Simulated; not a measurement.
**A two-dimensional sheet of SnO: a line through a two-coordinate scan**

How does the energy of a two-dimensional sheet of SnO (4 atoms in the cell) vary with lattice constant a of the sheet (both vectors scaled alike), at thickness: height of Sn4 above Sn1, all heights scaled alike = 2.281 Å?

Computed with an electronic-structure code (DFT PBE+D3(BJ), scalar-relativistic, plane waves, PAW, unless a step's input says otherwise).

22 further runs of the same task are left out: 22 set aside as unsound or not needed. Runs told in other sessions of the task aren't counted.

### 1 The starting structure

The structure is tetragonal, space group P4/nmm (No. 129). The conventional cell has a = 3.667 Å, b = 3.667 Å, c = 30.633 Å, α = 90.00°, β = 90.00°, γ = 90.00°. Sn (site symmetry 4mm) is surrounded by 4 O at 2.16 Å. O (site symmetry -4m2) is surrounded by 4 Sn at 2.16 Å.

As a file:

```
CELL_PARAMETERS angstrom
3.66700 0.00000 0.00000
0.00000 3.66700 0.00000
0.00000 0.00000 30.63276
ATOMIC_POSITIONS crystal
Sn 0.75000 0.25000 0.46277
O 0.25000 0.25000 0.50000
O 0.75000 0.75000 0.50000
Sn 0.25000 0.75000 0.53723
```

This is the geometry of the first run shown, built on a cell relaxed beforehand with the same method.

### 2 What is varied

Atoms count from 1 in the order of the input.

The lattice constant and the thickness of a sheet are varied, nothing relaxed.

The axes are (1) lattice constant a of the sheet (both vectors scaled alike): 7 values from 3.667 to 3.973 Å; (2) thickness: height of Sn4 above Sn1, all heights scaled alike: 7 values from 2.240 to 2.486 Å.

Nothing else is relaxed. Points are written as (first, second).

### 3 The run at (3.667 Å, 2.281 Å)

Along c the cell is not periodic, so the sheet has no images above or below.

input.yaml reads:

```yaml
crystal:
  lattice:
    - [3.667, 0.0, 0.0]
    - [0.0, 3.667, 0.0]
    - [0.0, 0.0, 30.6327602731]
  atoms:
    - { symbol: Sn, position: [0.75, 0.25, 0.462768618] }
    - { symbol: O, position: [0.25, 0.25, 0.5] }
    - { symbol: O, position: [0.75, 0.75, 0.5] }
    - { symbol: Sn, position: [0.25, 0.75, 0.537231382] }
  periodic: [true, true, false]
basis:
  ecutwfc: 420
kpoints:
  mp_grid: { grid: [6, 6, 1] }
hamiltonian:
  xc: pbe
  pseudopotentials: { kind: paw, paw: { folder: soft_1 } }
  dispersion: d3bj
scf:
  occupations: { method: gaussian, width: 0.02 }
output:
  forces: true
  stress: true
  eigenvalues: true
```

Started as:

```console
$ dft run input.yaml --threads 1 --pin off --max-ram 3072MiB --backend cpu --events-out ev --progress --plain --runs-dir out
```

Output (excerpt; [...] marks lines left out):

```text
Warning: RAYON_NUM_THREADS=1 ignored (pool sized by the plan → 1); use --threads N
[...]
Pseudopotentials: kind: paw
Pseudopotential: Sn, paw, valence charge 14, recommended cutoff 420 eV (normal), <dir>
Pseudopotential: O, paw, valence charge 6, recommended cutoff 420 eV (normal), <dir>
Functional definition: PBE
[...]
Crystal: 4 atoms, lattice volume = 411.915 Å³
Basis set: ecut = 420 eV, 8031 PW (Γ), exchange–correlation on 50×50×432 points (8 copies of the dense FFT grid, shifted against one another)
Bands: 24, of which v1, the nominal top of the filled ones, is band 20 counted from 1 (19 counted from 0)
Symmetry: 16 space group operations
Space group: P4/nmm (ITA 129), of the structure as read, at distance tolerance 7.4e-5 Å
k-points: 10 of 36
[...]
SCF iter   1: F=—  HF=-13187.570426 eV  |F-HF|=—  |Δ(HF+E_count)|=         —  Δρ=5.80e-2  dr2=1.51e1  ethr=3.10e-3  ⟨swp⟩=10.9  Hψ=1563  notcnv=0
[...]
SCF iter  10: F=-13183.690582 eV  HF=-13183.690582 eV  |F-HF|=3.37e-10  |Δ(HF+E_count)|=   3.96e-9  Δρ=3.22e-7  dr2=4.46e-10  ethr=5.91e-11  ⟨swp⟩=3.7  Hψ=921  notcnv=0
[...]
SCF converged after 10 iterations
Free energy (F): -13183.690582 eV
[...]
E sigma→0 (E₀):  -13183.690582 eV
Fermi energy:    -4.051389 eV
[...]
--- Forces (eV/Å), atoms counted from 1 ---
  atom   1  Sn     0.00000000     0.00000000    -1.95805102
  atom   2  O      0.00000000     0.00000000    -0.00000000
  atom   3  O     -0.00000000     0.00000000     0.00000000
  atom   4  Sn    -0.00000000     0.00000000     1.95805102
[...]
--- 2D stress c σ (N/m, compression-positive) ---
        6.626810       0.000000       0.000000
        0.000000       6.626810       0.000000
        0.000000       0.000000       0.000000
  P = ½ c Tr σ = 6.6268 N/m
--- Band table (eV; the first three rows and the last of 10) ---
  k-point 0: bands = ["-26.5734", "-25.9502", "-25.8958", "-25.8958", "-25.8458", "-25.8404", "-25.8184", "-25.7972", "-25.7617", "-25.7617", "-25.3763", "-22.0629", "-13.2419", "-11.1387", "-11.1387", "-9.2431", "-8.2171", "-7.7748", "-7.7748", "-5.7780", "-2.2109", "-2.1213", "-0.2366", [...]
  ° read free of the cell's end (the report's vacuum.weakly_bound_levels)
```

Wall time 3.5 s (1 thread of AMD EPYC 9R45 (Zen 5), shared host); peak memory 0.56 GiB.

This gives gap on the mesh 3.23 eV; ionisation potential 5.67 eV; electron affinity 2.44 eV.

### 4 Point (3.718 Å, 2.281 Å)

Edit input.yaml of step 3 so:

```diff
@@ -2,4 +2,4 @@
   lattice:
-    - [3.667, 0.0, 0.0]
-    - [0.0, 3.667, 0.0]
+    - [3.718, 0.0, 0.0]
+    - [0.0, 3.718, 0.0]
     - [0.0, 0.0, 30.6327602731]
```

Started as:

```console
$ dft run input.yaml --threads 1 --pin off --max-ram 3072MiB --backend cpu --events-out ev --progress --plain --runs-dir out
```

Output (excerpt; [...] marks lines left out):

```text
[...]
SCF converged after 10 iterations
Free energy (F): -13183.821253 eV
[...]
E sigma→0 (E₀):  -13183.821253 eV
Fermi energy:    -3.980186 eV
[...]
--- Forces (eV/Å), atoms counted from 1 ---
  atom   1  Sn     0.00000000     0.00000000    -1.52029694
  atom   2  O     -0.00000000     0.00000000     0.00000000
  atom   3  O     -0.00000000     0.00000000    -0.00000000
  atom   4  Sn     0.00000000     0.00000000     1.52029694
[...]
--- 2D stress c σ (N/m, compression-positive) ---
        4.535216       0.000000       0.000000
        0.000000       4.535216       0.000000
        0.000000       0.000000       0.000000
  P = ½ c Tr σ = 4.5352 N/m
--- Band table (eV; the first three rows and the last of 10) ---
  k-point 0: bands = ["-26.4207", "-25.8628", "-25.8176", "-25.8176", "-25.7782", "-25.7495", "-25.7409", "-25.7322", "-25.6982", "-25.6982", "-25.0491", "-21.9671", "-12.9519", "-10.8943", "-10.8943", "-9.1773", "-8.0394", "-7.6557", "-7.6557", "-5.6602", "-2.2948", "-2.2116", "-0.2224", [...]
  ° read free of the cell's end (the report's vacuum.weakly_bound_levels)
```

It took 3.5 s on 1 thread of AMD EPYC 9R45 (Zen 5), shared host; peak memory 0.57 GiB.

From the log: gap on the mesh 3.19 eV; ionisation potential 5.57 eV; electron affinity 2.39 eV.

### 5 Grid point (3.820 Å, 2.281 Å)

Edit input.yaml of step 4 so:

```diff
@@ -2,4 +2,4 @@
   lattice:
-    - [3.718, 0.0, 0.0]
-    - [0.0, 3.718, 0.0]
+    - [3.82, 0.0, 0.0]
+    - [0.0, 3.82, 0.0]
     - [0.0, 0.0, 30.6327602731]
```

Started as:

```console
$ dft run input.yaml --threads 1 --pin off --max-ram 3072MiB --backend cpu --events-out ev --progress --plain --runs-dir out
```

Output:

```text
Warning: RAYON_NUM_THREADS=1 ignored (pool sized by the plan → 1); use --threads N
Engine: dft, x86_64-unknown-linux-gnu
[... 4 set-up lines as earlier in the session ...]
  parameter kappa = 0.804
  parameter beta = 0.06672455060314922
  exchange = pbe_x(kappa = kappa, mu = beta*pi^2/3)
  correlation = pbe_c(beta = beta)
Crystal: 4 atoms, lattice volume = 447.005 Å³
Basis set: ecut = 420 eV, 8703 PW (Γ), exchange–correlation on 54×54×432 points (8 copies of the dense FFT grid, shifted against one another)
Bands: 24, of which v1, the nominal top of the filled ones, is band 20 counted from 1 (19 counted from 0)
[... 1 set-up line as earlier in the session ...]
Space group: P4/nmm (ITA 129), of the structure as read, at distance tolerance 7.6e-5 Å
k-points: 10 of 36
Non-local potential: Sn, projectors of the file, l = 0: 2, l = 1: 2, l = 2: 2, l = 3: 1
Non-local potential: O, projectors of the file, l = 0: 2, l = 1: 2, l = 2: 1
PAW form: soft (Blöchl's): semilocal exchange-correlation on the pseudo side does not see the compensation charge
PAW one-centre angular grid: Sn, 590 points (default); XC on 64 Gauss nodes
PAW one-centre angular grid: O, 110 points (default); XC on 64 Gauss nodes
Initial density: superposition of atomic densities (neutral atoms: chi_scale 0, normalization atom)
Initial wavefunctions: pseudopotential atomic-orbital guess
Functional: x = pbe(κ = 0.804, μ = 0.2195149727645171), c = pbe(β = 0.06672455060314922)
SCF iter   1: F=—  HF=-13187.937702 eV  |F-HF|=—  |Δ(HF+E_count)|=         —  Δρ=5.58e-2  dr2=1.61e1  ethr=3.10e-3  ⟨swp⟩=10.1  Hψ=1483  notcnv=0
preconditioner: auto → Resta (q_TF=auto, 1.825 Å⁻¹)  ε∞=1.4  [insulator: Δε(μ)=3.801 eV  Ē_g=18.308 eV  σ=0.020 eV  W_gap=1.00  n_scr=44 (ndim 8)  ℏωp=11.1 eV  f_vac=0.775  D(μ)=0.00/eV (n_scr^D=0)  ε∞_Penn≈1.4  vacuum switching on, ρ_ref=2.4e-2 e/Å³]
SCF iter   2: F=—  HF=-13186.020900 eV  |F-HF|=—  |Δ(HF+E_count)|=    1.92e0  Δρ=5.11e-2  dr2=1.06e1  ethr=3.10e-3  ⟨swp⟩=6.1  Hψ=852  notcnv=0
SCF iter   3: F=—  HF=-13184.004721 eV  |F-HF|=—  |Δ(HF+E_count)|=    2.02e0  Δρ=8.56e-3  dr2=3.44e-1  ethr=3.10e-3  ⟨swp⟩=5.2  Hψ=726  notcnv=0
SCF iter   4: F=—  HF=-13183.964326 eV  |F-HF|=—  |Δ(HF+E_count)|=   4.04e-2  Δρ=3.36e-3  dr2=7.05e-2  ethr=8.61e-4  ⟨swp⟩=3.4  Hψ=461  notcnv=0
SCF iter   5: F=—  HF=-13183.953831 eV  |F-HF|=—  |Δ(HF+E_count)|=   1.05e-2  Δρ=9.66e-4  dr2=7.45e-3  ethr=1.76e-4  ⟨swp⟩=4.0  Hψ=476  notcnv=0
SCF iter   6: F=—  HF=-13183.952373 eV  |F-HF|=—  |Δ(HF+E_count)|=   1.46e-3  Δρ=3.57e-4  dr2=9.51e-4  ethr=1.86e-5  ⟨swp⟩=3.7  Hψ=565  notcnv=0
SCF iter   7: F=—  HF=-13183.952160 eV  |F-HF|=—  |Δ(HF+E_count)|=   2.14e-4  Δρ=1.47e-4  dr2=1.84e-4  ethr=2.38e-6  ⟨swp⟩=2.8  Hψ=461  notcnv=0
SCF iter   8: F=—  HF=-13183.952112 eV  |F-HF|=—  |Δ(HF+E_count)|=   4.82e-5  Δρ=1.61e-5  dr2=2.24e-6  ethr=4.61e-7  ⟨swp⟩=3.1  Hψ=419  notcnv=0
SCF iter   9: F=—  HF=-13183.951988 eV  |F-HF|=—  |Δ(HF+E_count)|=   1.24e-4  Δρ=5.53e-6  dr2=1.77e-7  ethr=5.60e-9  ⟨swp⟩=3.1  Hψ=544  notcnv=0
SCF iter  10: F=-13183.951988 eV  HF=-13183.951988 eV  |F-HF|=3.47e-10  |Δ(HF+E_count)|=   2.78e-8  Δρ=3.00e-7  dr2=5.97e-10  ethr=2.50e-10  ⟨swp⟩=11.1  Hψ=1548  notcnv=0
SCF 1 converged in 10 iterations: F = -13183.951988 eV  dr2 = 5.97e-10
SCF converged after 10 iterations
Free energy (F): -13183.951988 eV
Harris-Foulkes:  -13183.951988 eV  (|F-HF|=3.47e-10)
Internal energy: -13183.951988 eV  (E = F + TS)
E sigma→0 (E₀):  -13183.951988 eV
Fermi energy:    -3.916343 eV
--- Per-component energies (eV) ---
  E_band       = -748.010354
  E_kinetic    = 672.653893
  E_local      = -66759.477417  (includes V_loc(G=0)·N_el)
  E_nonlocal   = 395.345269
  E_hartree    = 33008.916945
  E_xc         = -394.488768
  E_vxc        = -342.304864  (∫ρ·V_xc dr)
  E_paw        = -9063.463848  (= ΣΔE_a)
  E_vpaw       = -732.060107  (= ΣTr[D̂ρ^β])
  E_aug_tail   = 0.002063  (compensation charges beyond the density's cutoff)
  E_ewald      = 28957.111566
  E_disp       = -0.551691  (pairwise vdW)
  E_smearing   = -0.000000  (= −TS)
  E_closure    = -0.000000  (closes the sum)
  Σ components = -13183.951988   (vs F -13183.951988, Δ=0.00e0)
--- Forces (eV/Å), atoms counted from 1 ---
  atom   1  Sn    -0.00000000     0.00000000    -0.75484623
  atom   2  O     -0.00000000     0.00000000    -0.00000000
  atom   3  O     -0.00000000     0.00000000     0.00000000
  atom   4  Sn    -0.00000000     0.00000000     0.75484623
  max |Σ_I F_I| component: 2.22e-16 eV/Å
--- 2D stress c σ (N/m, compression-positive) ---
        1.079043       0.000000       0.000000
        0.000000       1.079043       0.000000
        0.000000       0.000000       0.000000
  P = ½ c Tr σ = 1.0790 N/m
--- Band table (eV; the first three rows and the last of 10) ---
  k-point 0: bands = ["-26.1422", "-25.7008", "-25.6721", "-25.6721", "-25.6481", "-25.6204", "-25.6071", "-25.5987", "-25.5772", "-25.5772", "-24.3744", "-21.7492", "-12.4030", "-10.4065", "-10.4065", "-9.0726", "-7.6784", "-7.4020", "-7.4020", "-5.4454", "-2.4283", "-2.3605", "-0.1945", "-0.0738"]
  k-point 1: bands = ["-26.1286", "-25.7264", "-25.6742", "-25.6683", "-25.6671", "-25.6552", "-25.6110", "-25.6046", "-25.5769", "-25.5676", "-24.1381", "-21.8862", "-12.3601", "-10.3723", "-10.2329", "-9.5655", "-7.9421", "-7.6408", "-7.2154", "-5.4167", "-1.8693", "-1.7563", "-0.7670", "0.1003"]
  k-point 2: bands = ["-26.0898", "-25.8890", "-25.6784", "-25.6690", "-25.6577", "-25.6519", "-25.5970", "-25.5873", "-25.5793", "-25.5636", "-23.5828", "-22.2935", "-12.1668", "-10.6538", "-10.0489", "-9.7430", "-8.5088", "-8.2578", "-6.7093", "-5.4700", "-1.8375", "-1.5203", "-0.5236", "-0.1620"]
  k-point 9: bands = ["-26.0646", "-26.0646", "-25.6675", "-25.6675", "-25.6329", "-25.6329", "-25.5659", "-25.5659", "-25.5549", "-25.5549", "-22.6589", "-22.6589", "-13.2075", "-13.2075", "-9.4700", "-9.4700", "-6.7316", "-6.7316", "-6.0651", "-6.0651", "-2.2309", "-2.2309", "-0.0917", "-0.0917"]
```

It took 3.1 s on 1 thread of AMD EPYC 9R45 (Zen 5), shared host; peak memory 0.59 GiB.

Read from this run: gap on the mesh 2.98 eV; ionisation potential 5.40 eV; electron affinity 2.43 eV.

### 6 Point (3.871 Å, 2.281 Å)

Edit input.yaml of step 5 so:

```diff
@@ -2,4 +2,4 @@
   lattice:
-    - [3.82, 0.0, 0.0]
-    - [0.0, 3.82, 0.0]
+    - [3.871, 0.0, 0.0]
+    - [0.0, 3.871, 0.0]
     - [0.0, 0.0, 30.6327602731]
```

Started as:

```console
$ dft run input.yaml --threads 1 --pin off --max-ram 3072MiB --backend cpu --events-out ev --progress --plain --runs-dir out
```

Output (excerpt; [...] marks lines left out):

```text
[...]
SCF converged after 10 iterations
Free energy (F): -13183.960576 eV
[...]
E sigma→0 (E₀):  -13183.960576 eV
Fermi energy:    -3.902068 eV
[...]
--- Forces (eV/Å), atoms counted from 1 ---
  atom   1  Sn    -0.00000000     0.00000000    -0.42085396
  atom   2  O     -0.00000000     0.00000000    -0.00000000
  atom   3  O      0.00000000     0.00000000     0.00000000
  atom   4  Sn     0.00000000     0.00000000     0.42085396
[...]
--- 2D stress c σ (N/m, compression-positive) ---
       -0.340619       0.000000       0.000000
        0.000000      -0.340619       0.000000
        0.000000       0.000000       0.000000
  P = ½ c Tr σ = -0.3406 N/m
--- Band table (eV; the first three rows and the last of 10) ---
  k-point 0: bands = ["-26.0173", "-25.6270", "-25.6056", "-25.6056", "-25.5869", "-25.5610", "-25.5483", "-25.5389", "-25.5211", "-25.5211", "-24.0460", "-21.6298", "-12.1454", "-10.1656", "-10.1656", "-9.0327", "-7.4976", "-7.2702", "-7.2702", "-5.3485", "-2.4794", "-2.4192", "-0.1808", [...]
[...]
```

Wall time 3.7 s (1 thread of AMD EPYC 9R45 (Zen 5), shared host); peak memory 0.6 GiB.

From the log: gap on the mesh 2.85 eV; ionisation potential 5.32 eV; electron affinity 2.48 eV.

[end of part 1 of 2]
